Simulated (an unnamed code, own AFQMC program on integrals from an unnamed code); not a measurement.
# ZnCH3 (quartet): quantum Monte Carlo beside coupled cluster as a fragment species, def2-TZVP

How near does AFQMC come to the top of the ladder for ZnCH3 (quartet)?

Program: unnamed code, Gaussian basis, and an in-house AFQMC program on its integrals; all values are calculated. Level of theory: def2-TZVP, frozen cores. These are calculated values, not measurements.

The runs, in order: PBE (unrestricted); r2SCAN (unrestricted); CCSD(T) on UHF; PBE0 (unrestricted); B3LYP (unrestricted); CCSD(T) on UHF; wB97M-V (unrestricted); B2PLYP (unrestricted); CCSD(T) on UHF; Phaseless AFQMC, CISD trial on UHF.

## Step 1: What is computed

The geometry is a PBE0/def2-SVP stationary point (not a proven minimum).

5 atoms, charge 0, spin multiplicity 4.

Atoms are counted from 1 here; the program's logs count them from 0.

Bond lengths: C1–Zn2 2.082 Å, C1–H3 1.100 Å, C1–H4 1.093 Å, Zn2–H5 1.741 Å. Angles: Zn2–C1–H3 110.5°, Zn2–C1–H4 130.0°, H3–C1–H4 119.5°, C1–Zn2–H5 72.4°.

## Step 2: PBE (unrestricted)

in.yaml

```yaml
crystal:
  periodic: [false, false, false]
  atoms:
    - {symbol: C, position_ang: [-0.027305, -0.507532, -0.152746]}
    - {symbol: Zn, position_ang: [1.218364, 0.944818, 0.668351]}
    - {symbol: H, position_ang: [0.476670, -1.020935, -0.984763]}
    - {symbol: H, position_ang: [-1.044563, -0.798882, 0.122495]}
    - {symbol: H, position_ang: [-0.278565, 0.972132, 1.557663]}
basis:
  gaussian: {orbitals: def2-TZVP}
magnetization: {spin_polarized: true, initial_magnetization: 3}
hamiltonian: {xc: {name: PBE}}
output: {orbitals: {seedname: orbitals}}
```

Started as:

```bash
> dft run in.yaml --threads 1 --pin off --events-out ev --progress --plain --max-ram 8192MiB --backend cpu
```

The log of the run:

```text
Functional definition: PBE
  name "PBE"
  cite "Perdew, Burke & Ernzerhof, Phys. Rev. Lett. 77, 3865 (1996) doi:10.1103/PhysRevLett.77.3865"
  parent pbe
  parameter kappa = 0.804
  parameter beta = 0.06672455060314922
  exchange = pbe_x(kappa = kappa, mu = beta*pi^2/3)
  correlation = pbe_c(beta = beta)
772 factors; their error is unknown
mean field evaluation 1: about -49474.7047 eV, gradient 7.9e1 eV
mean field evaluation 2: about -49382.4799 eV, gradient 1.8e2 eV
mean field evaluation 4: about -49488.2834 eV, gradient 2.3e1 eV
mean field evaluation 8: about -49491.7965 eV, gradient 1.0e-1 eV
mean field evaluation 16: about -49491.7788 eV, gradient 3.1e-4 eV
mean field -49491.77875823 eV, -1818.7893226323 hartree, gradient 2.3e-5 eV, S^2 3.759139; 0 other end points of the search recorded, 0 dependent functions left out
reference -49491.77879904 eV, -1818.7893241324 hartree; 21, 18 occupied and 76, 79 virtual orbitals, 772 factors
Total energy: -49491.77879904 eV, -1818.7893241324 hartree
```

Wall time 1.9 s (1 thread of AMD EPYC 7R13 (Zen 3), shared host); peak memory 1.9 GiB.

From the report: ⟨S²⟩ of the determinant 3.759 (pure quartet: 3.75).

## Step 3: r2SCAN (unrestricted)

in.yaml, as its differences from that of step 2:

```diff
@@ -11,3 +11,2 @@
 magnetization: {spin_polarized: true, initial_magnetization: 3}
-hamiltonian: {xc: {name: PBE}}
-output: {orbitals: {seedname: orbitals}}
+hamiltonian: {xc: {name: r2SCAN}}
```

The command is unchanged.

The log of the run:

```text
Functional definition: r2SCAN
  name "r2SCAN"
  cite "Furness, Kaplan, Ning, Perdew & Sun, J. Phys. Chem. Lett. 11, 8208 (2020) doi:10.1021/acs.jpclett.0c02405"
  cite "Furness, Kaplan, Ning, Perdew & Sun, J. Phys. Chem. Lett. 11, 9248 (2020) doi:10.1021/acs.jpclett.0c03077"
  parent r2scan
  parameter k0 = 0.174
  parameter k1 = 0.065
  parameter a1 = 4.9479
  exchange = r2scan_x(k0 = k0, k1 = k1, a1 = a1)
  correlation = r2scan_c
772 factors; their error is unknown
mean field evaluation 1: about -49490.9054 eV, gradient 5.3e1 eV
mean field evaluation 2: about -49450.0486 eV, gradient 1.2e2 eV
mean field evaluation 4: about -49499.5424 eV, gradient 6.6e0 eV
mean field evaluation 8: about -49499.7999 eV, gradient 2.2e-1 eV
mean field evaluation 16: about -49499.7829 eV, gradient 1.5e-4 eV
mean field -49499.78292879 eV, -1819.0834704750 hartree, gradient 4.9e-5 eV, S^2 3.770386; 0 other end points of the search recorded, 0 dependent functions left out
reference -49499.78294444 eV, -1819.0834710500 hartree; 21, 18 occupied and 76, 79 virtual orbitals, 772 factors
Total energy: -49499.78294444 eV, -1819.0834710500 hartree
```

Wall time 4.4 s (1 thread of AMD EPYC 7R13 (Zen 3), shared host); peak memory 1.9 GiB.

From the report: ⟨S²⟩ of the determinant 3.770 (pure quartet: 3.75).

## Step 4: CCSD(T) on UHF

in.yaml, as its differences from that of step 3:

```diff
@@ -11,2 +11,2 @@
 magnetization: {spin_polarized: true, initial_magnetization: 3}
-hamiltonian: {xc: {name: r2SCAN}}
+correlation: {method: ccsd_t, electrons: outside_noble_gas, hamiltonian_folder: ham}
```

Started as:

```bash
> dft run in.yaml --threads 1 --pin off --events-out ev --progress --plain --max-ram 24576MiB --backend cuda --devices 0, --max-vram 18GiB
```

The log of the run, shortened:

```text
Functional definition: HF
  name "HF"
  cite "Fock, Z. Phys. 61, 126 (1930) doi:10.1007/BF01340294"
  parent pbe
[...]
756 factors; integrals over basis functions are off by at most 1.1e-3 eV
[...]
mean field -49450.15597518 eV, -1817.2597135683 hartree, gradient 3.1e-6 eV, S^2 3.800765; 1 other end points of the search recorded, 0 dependent functions left out
determinant -49450.15597518 eV, -1817.2597135683 hartree, with singles and doubles -49464.72870143 eV, -1817.7952513803 hartree
determinant -49446.79958404 eV, -1817.1363684688 hartree, with singles and doubles -49461.40847749 eV, -1817.6732354008 hartree
10 core orbitals not correlated: weight in the atoms' cores, before any rotation towards them, 1.000 or more for the frozen orbitals, at most 0.000 for the correlated occupied ones
reference -49450.15597518 eV, -1817.2597135683 hartree; 11, 8 occupied and 76, 79 virtual orbitals, 756 factors
second order -14.82679283 eV of doubles, -0.00000000 eV of singles
cycle   1  -14.50704025 eV  change   -5.0e-1 eV  update   2.5e-2
[...]
cycle  10  -14.54063823 eV  change    1.8e-5 eV  update   1.4e-5
perturbative correction -0.40338360 eV, -0.0148240740 hartree
Total energy: -49465.09999701 eV, -1817.8088962411 hartree
```

It took 7.5 s on 1 × NVIDIA H100 80GB HBM3 with 1 thread of AMD EPYC 7R13 (Zen 3), shared host; peak host memory 1.9 GiB.

From the report: ⟨S²⟩ of the determinant 3.801 (pure quartet: 3.75); correlation -14.9440 eV; T1 0.021; largest double amplitude 0.05.

This run also writes the integrals to the folder ham.

## Step 5: PBE0 (unrestricted)

in.yaml, as its differences from that of step 4:

```diff
@@ -11,2 +11,3 @@
 magnetization: {spin_polarized: true, initial_magnetization: 3}
-correlation: {method: ccsd_t, electrons: outside_noble_gas, hamiltonian_folder: ham}
+hamiltonian: {xc: {name: PBE0}}
+output: {orbitals: {seedname: orbitals}}
```

Started as:

```bash
> dft run in.yaml --threads 1 --pin off --events-out ev --progress --plain --max-ram 8192MiB --backend cpu
```

The log of the run:

```text
Functional definition: PBE0
  name "PBE0"
  cite "Adamo & Barone, J. Chem. Phys. 110, 6158 (1999) doi:10.1063/1.478522"
  cite "Perdew, Burke & Ernzerhof, Phys. Rev. Lett. 77, 3865 (1996) doi:10.1103/PhysRevLett.77.3865"
  parent pbe
  parameter a = 0.25
  parameter kappa = 0.804
  parameter beta = 0.06672455060314922
  exchange = (1 - a)*pbe_x(kappa = kappa, mu = beta*pi^2/3) + a*exact_x
  correlation = pbe_c(beta = beta)
853 factors; their error is unknown
mean field evaluation 1: about -49487.8674 eV, gradient 3.5e1 eV
mean field evaluation 2: about -49479.8277 eV, gradient 6.2e1 eV
mean field evaluation 4: about -49492.3179 eV, gradient 3.5e0 eV
mean field evaluation 8: about -49492.3660 eV, gradient 6.5e-2 eV
mean field evaluation 16: about -49492.4449 eV, gradient 4.7e-5 eV
mean field -49492.44485942 eV, -1818.8138013996 hartree, gradient 4.7e-5 eV, S^2 3.764743; 0 other end points of the search recorded, 0 dependent functions left out
reference -49492.44488933 eV, -1818.8138024990 hartree; 21, 18 occupied and 76, 79 virtual orbitals, 853 factors
Total energy: -49492.44488933 eV, -1818.8138024990 hartree
```

Wall time 2.3 s (1 thread of AMD EPYC 7R13 (Zen 3), shared host); peak memory 1.9 GiB.

From the report: ⟨S²⟩ of the determinant 3.765 (pure quartet: 3.75).

## Step 6: B3LYP (unrestricted)

in.yaml, as its differences from that of step 5:

```diff
@@ -11,3 +11,2 @@
 magnetization: {spin_polarized: true, initial_magnetization: 3}
-hamiltonian: {xc: {name: PBE0}}
-output: {orbitals: {seedname: orbitals}}
+hamiltonian: {xc: {name: B3LYP}}
```

The command is unchanged.

The log of the run, shortened:

```text
Functional definition: B3LYP
  name "B3LYP"
  cite "Stephens, Devlin, Chabalowski & Frisch, J. Phys. Chem. 98, 11623 (1994) doi:10.1021/j100096a001"
  cite "Becke, Phys. Rev. A 38, 3098 (1988) doi:10.1103/PhysRevA.38.3098"
  cite "Lee, Yang & Parr, Phys. Rev. B 37, 785 (1988) doi:10.1103/PhysRevB.37.785"
  cite "Vosko, Wilk & Nusair, Can. J. Phys. 58, 1200 (1980) doi:10.1139/p80-159"
[...]
837 factors; their error is unknown
[...]
mean field -49502.16506944 eV, -1819.1710125292 hartree, gradient 1.9e-5 eV, S^2 3.762008; 0 other end points of the search recorded, 0 dependent functions left out
reference -49502.16528645 eV, -1819.1710205042 hartree; 21, 18 occupied and 76, 79 virtual orbitals, 837 factors
Total energy: -49502.16528645 eV, -1819.1710205042 hartree
```

It took 2.4 s on 1 thread of AMD EPYC 7R13 (Zen 3), shared host; peak memory 1.9 GiB.

From the report: ⟨S²⟩ of the determinant 3.762 (pure quartet: 3.75).

## Step 7: CCSD(T) on UHF

in.yaml, as its differences from that of step 6:

```diff
@@ -9,4 +9,4 @@
 basis:
-  gaussian: {orbitals: def2-TZVP}
+  gaussian: {orbitals: def2-TZVPP}
 magnetization: {spin_polarized: true, initial_magnetization: 3}
-hamiltonian: {xc: {name: B3LYP}}
+correlation: {method: ccsd_t, electrons: outside_noble_gas}
```

Started as:

```bash
> dft run in.yaml --threads 1 --pin off --events-out ev --progress --plain --max-ram 24576MiB --backend cuda --devices 0, --max-vram 18GiB
```

The log of the run, shortened:

```text
Functional definition: HF
  name "HF"
  cite "Fock, Z. Phys. 61, 126 (1930) doi:10.1007/BF01340294"
  parent pbe
[...]
866 factors; integrals over basis functions are off by at most 1.0e-3 eV
[...]
mean field -49450.18864975 eV, -1817.2609143367 hartree, gradient 3.9e-6 eV, S^2 3.800965; 1 other end points of the search recorded, 0 dependent functions left out
determinant -49450.18864975 eV, -1817.2609143367 hartree, with singles and doubles -49467.12283021 eV, -1817.8832339899 hartree
determinant -49446.84710967 eV, -1817.1381150036 hartree, with singles and doubles -49463.78829400 eV, -1817.7606920447 hartree
10 core orbitals not correlated: weight in the atoms' cores, before any rotation towards them, 1.000 or more for the frozen orbitals, at most 0.000 for the correlated occupied ones
reference -49450.18864975 eV, -1817.2609143367 hartree; 11, 8 occupied and 116, 119 virtual orbitals, 866 factors
second order -17.30108809 eV of doubles, -0.00000000 eV of singles
cycle   1  -16.69546558 eV  change    -1.6e0 eV  update   2.6e-2
[...]
cycle  11  -16.73509319 eV  change   -8.8e-6 eV  update   6.1e-6
perturbative correction -0.53906016 eV, -0.0198100955 hartree
Total energy: -49467.46280310 eV, -1817.8957277635 hartree
```

Run time: 6.5 s. Hardware: 1 × NVIDIA H100 80GB HBM3 with 1 thread of AMD EPYC 7R13 (Zen 3), shared host; peak host memory 1.9 GiB.

From the report: ⟨S²⟩ of the determinant 3.801 (pure quartet: 3.75); correlation -17.2742 eV; T1 0.021; largest double amplitude 0.05.

## Step 8: wB97M-V (unrestricted)

in.yaml, as its differences from that of step 7:

```diff
@@ -9,4 +9,5 @@
 basis:
-  gaussian: {orbitals: def2-TZVPP}
+  gaussian: {orbitals: def2-TZVP}
 magnetization: {spin_polarized: true, initial_magnetization: 3}
-correlation: {method: ccsd_t, electrons: outside_noble_gas}
+hamiltonian: {xc: {name: wB97M-V}}
+output: {orbitals: {seedname: orbitals}}
```

Started as:

```bash
> dft run in.yaml --threads 1 --pin off --events-out ev --progress --plain --max-ram 8192MiB --backend cpu
```

The log of the run, shortened:

```text
Functional definition: wB97M-V
  name "wB97M-V"
  cite "Mardirossian & Head-Gordon, J. Chem. Phys. 144, 214110 (2016) doi:10.1063/1.4952647"
  cite "Becke, J. Chem. Phys. 107, 8554 (1997) doi:10.1063/1.475007"
  cite "Vydrov & Van Voorhis, J. Chem. Phys. 133, 244103 (2010) doi:10.1063/1.3521275"
  # Of w^i u^j: cxij and so on, Table III.
[...]
  gx(w, u) = 1 - cx + cx01*u + cx10*w
  gss(w, u) = css00 + css04*u^4 + css10*w + css20*w^2 + css43*w^4*u^3
  gos(w, u) = cos00 + cos10*w + (cos20 + cos21*u)*w^2 + (cos60 + cos61*u)*w^6
[...]
      + integral(e_c_pw_mod_opposite_spin*gos(b97_w_opposite, b97_u_opposite)) + vv10(b, c)
809 factors; their error is unknown
182 factors; integrals over basis functions are off by at most 2.2e-5 eV
[...]
mean field -49496.91211336 eV, -1818.9779699541 hartree, gradient 6.2e-5 eV, S^2 3.763680; 0 other end points of the search recorded, 0 dependent functions left out
reference -49496.91215400 eV, -1818.9779714473 hartree; 21, 18 occupied and 76, 79 virtual orbitals, 809 factors
Total energy: -49496.91215400 eV, -1818.9779714473 hartree
```

Wall time 9.5 s (1 thread of AMD EPYC 7R13 (Zen 3), shared host); peak memory 1.9 GiB.

From the report: ⟨S²⟩ of the determinant 3.764 (pure quartet: 3.75).

## Step 9: B2PLYP (unrestricted)

in.yaml, as its differences from that of step 8:

```diff
@@ -11,3 +11,3 @@
 magnetization: {spin_polarized: true, initial_magnetization: 3}
-hamiltonian: {xc: {name: wB97M-V}}
-output: {orbitals: {seedname: orbitals}}
+hamiltonian: {xc: {name: B2PLYP}}
+correlation: {electrons: outside_noble_gas}
```

Launched as before.

The log of the run, shortened:

```text
Functional definition: B2PLYP
  name "B2PLYP"
  cite "Grimme, J. Chem. Phys. 124, 034108 (2006) doi:10.1063/1.2148954"
  cite "Becke, Phys. Rev. A 38, 3098 (1988) doi:10.1103/PhysRevA.38.3098"
  cite "Lee, Yang & Parr, Phys. Rev. B 37, 785 (1988) doi:10.1103/PhysRevB.37.785"
[...]
756 factors; integrals over basis functions are off by at most 1.1e-3 eV
[...]
mean field -49486.21848964 eV, -1818.5849865306 hartree, gradient 5.7e-6 eV, S^2 3.773645; 0 other end points of the search recorded, 0 dependent functions left out
10 core orbitals not correlated: weight in the atoms' cores, before any rotation towards them, 1.000 or more for the frozen orbitals, at most 0.000 for the correlated occupied ones
reference -49486.21862571 eV, -1818.5849915312 hartree; 11, 8 occupied and 76, 79 virtual orbitals, 756 factors
second order -17.92749889 eV of doubles, -0.00000000 eV of singles
Total energy: -49491.05905041 eV, -1818.7628738579 hartree
```

Run time: 3.4 s. Hardware: 1 thread of AMD EPYC 7R13 (Zen 3), shared host; peak memory 1.9 GiB.

From the report: ⟨S²⟩ of the determinant 3.774 (pure quartet: 3.75).

## Step 10: CCSD(T) on UHF

in.yaml, as its differences from that of step 9:

```diff
@@ -9,5 +9,4 @@
 basis:
-  gaussian: {orbitals: def2-TZVP}
+  gaussian: {orbitals: "def2-QZVPP.json"}
 magnetization: {spin_polarized: true, initial_magnetization: 3}
-hamiltonian: {xc: {name: B2PLYP}}
-correlation: {electrons: outside_noble_gas}
+correlation: {method: ccsd_t, electrons: outside_noble_gas}
```

Started as:

```bash
> dft run in.yaml --threads 1 --pin off --events-out ev --progress --plain --max-ram 24576MiB --backend cuda --devices 0, --max-vram 18GiB
```

The log of the run, shortened:

```text
Functional definition: HF
  name "HF"
  cite "Fock, Z. Phys. 61, 126 (1930) doi:10.1007/BF01340294"
  parent pbe
[...]
1560 factors; integrals over basis functions are off by at most 9.3e-4 eV
[...]
mean field -49451.36655287 eV, -1817.3042014780 hartree, gradient 2.3e-6 eV, S^2 3.801578; 1 other end points of the search recorded, 0 dependent functions left out
determinant -49451.36655287 eV, -1817.3042014780 hartree, with singles and doubles -49469.40047709 eV, -1817.9669359690 hartree
determinant -49448.07368901 eV, -1817.1831909631 hartree, with singles and doubles -49466.07925452 eV, -1817.8448832908 hartree
10 core orbitals not correlated: weight in the atoms' cores, before any rotation towards them, 1.000 or more for the frozen orbitals, at most 0.000 for the correlated occupied ones
reference -49451.36655287 eV, -1817.3042014780 hartree; 11, 8 occupied and 226, 229 virtual orbitals, 1560 factors
second order -18.49943773 eV of doubles, -0.00000000 eV of singles
cycle   1  -17.74331174 eV  change    -1.7e0 eV  update   2.9e-2
[...]
cycle  10  -17.79560952 eV  change    1.6e-5 eV  update   1.7e-5
perturbative correction -0.65651028 eV, -0.0241263078 hartree
Total energy: -49469.81867268 eV, -1817.9823043735 hartree
```

Run time: 13 s. Hardware: 1 × NVIDIA H100 80GB HBM3 with 1 thread of AMD EPYC 7R13 (Zen 3), shared host; peak host memory 1.9 GiB.

From the report: ⟨S²⟩ of the determinant 3.802 (pure quartet: 3.75); correlation -18.4521 eV; T1 0.023; largest double amplitude 0.04.

## Step 11: Phaseless AFQMC, CISD trial on UHF

It reads the integrals that the CCSD(T) run on this determinant wrote.

Started as:

```bash
> afqmc ham --method phaseless --trial cisd --walkers 2200 --populations 20 --least-time 60 --time-step 0.005 --steps-per-block 50 --equilibration-blocks 40 --max-blocks 4000 --target-error 0.00026 --factor-cut 1e-05 --start spin_pure --seed 3567 --release-times 0.24,0.51,0.99,1.5 --release-step 0.03 --release-every 4 --taylor-order 6
```

The log of the run:

```text
orbitals 87  electrons 11 8  factors 694 of 756
reference energy -1817.25971357 Eh
CCSD correlation -0.53435852 Eh in 14 cycles, weight of the determinant in the CISD state 0.8602
energy of the start -1817.789793 Eh
 block  time / (1/Eh)  mean weight  energy / Eh
     1     0.250  1.0004  -1817.789913
     2     0.500  1.0003  -1817.796283
     3     0.750  0.9996  -1817.803137
     4     1.000  1.0001  -1817.803047
     5     1.250  0.9999  -1817.806200
     6     1.500  0.9998  -1817.804427
     7     1.750  0.9996  -1817.806575
     8     2.000  1.0008  -1817.810622
     9     2.250  1.0000  -1817.809136
    10     2.500  1.0010  -1817.808829
    13     3.250  1.0002  -1817.809779
    16     4.000  0.9995  -1817.811802
    19     4.750  1.0004  -1817.811255
    22     5.500  0.9992  -1817.809262
    25     6.250  1.0002  -1817.808698
    28     7.000  1.0010  -1817.808660
    31     7.750  0.9997  -1817.810518
    34     8.500  1.0002  -1817.810293
    37     9.250  0.9997  -1817.808426
    40    10.000  0.9999  -1817.811029
    43    10.750  1.0002  -1817.808527
    46    11.500  0.9996  -1817.810065
    49    12.250  0.9997  -1817.807003
    52    13.000  0.9990  -1817.810293
    55    13.750  1.0000  -1817.808181
    58    14.500  0.9996  -1817.809231
    61    15.250  1.0006  -1817.811709
    64    16.000  0.9994  -1817.810669
    67    16.750  1.0007  -1817.809317
    70    17.500  0.9996  -1817.810578
    73    18.250  0.9997  -1817.809214
    76    19.000  0.9987  -1817.809375
    79    19.750  0.9992  -1817.810810
    82    20.500  1.0008  -1817.813010
    85    21.250  1.0004  -1817.808964
    88    22.000  0.9991  -1817.808768
    91    22.750  0.9993  -1817.809458
    94    23.500  1.0003  -1817.811822
    97    24.250  1.0010  -1817.805526
   100    25.000  1.0002  -1817.809496
   103    25.750  1.0005  -1817.809728
   106    26.500  0.9995  -1817.811194
   109    27.250  0.9991  -1817.809072
   112    28.000  0.9997  -1817.812012
   115    28.750  1.0008  -1817.805225
   118    29.500  0.9996  -1817.809878
   121    30.250  0.9995  -1817.809225
   124    31.000  0.9998  -1817.810057
   127    31.750  1.0009  -1817.812004
   130    32.500  0.9998  -1817.810927
error from the spread of 20 populations
released: time / (1/Eh)  energy / Eh  error  mean overlap
  0.24  -1817.809623  0.000275  0.9973
  0.51  -1817.809969  0.000277  0.9944
  0.99  -1817.810210  0.000385  0.9873
  1.50  -1817.809811  0.000471  0.9812
energy -1817.809631 +/- 0.000196 Eh
```

Energy -49465.1200 ± 0.0053 eV. Caveats: constraint bias not in the error.

## Step 12: AFQMC on the ladder

On the UHF determinant, counted from CCSD(T) (a yardstick, not exact):

```tsv
level	energy (eV)	from CCSD(T) (meV)	statistical error (meV)
HF	-49450.1560	+14944.0	
MP2	-49464.9828	+117.2	
CCSD	-49464.6966	+403.4	
CCSD(T)	-49465.1000	0.0	
Phaseless AFQMC, CISD trial, step 0.005, 2200 walkers	-49465.1200	-20.0	5.3
```

The functionals' totals stand on their own zeros and serve differences with other points: PBE -49491.779 eV; r2SCAN -49499.783 eV; PBE0 -49492.445 eV; B3LYP -49502.165 eV; wB97M-V -49496.912 eV; B2PLYP -49491.059 eV.

## Step 13: What came out

```
                                       quantity            value
Phaseless AFQMC, CISD trial on UHF from CCSD(T)  -20.0 ± 5.3 meV
```

In words: On UHF the phaseless walk with the CISD trial lies -20.0 meV from CCSD(T), 4 times its error bar. Error bars are statistical and leave out the constraint, the time step and what remains of the start.
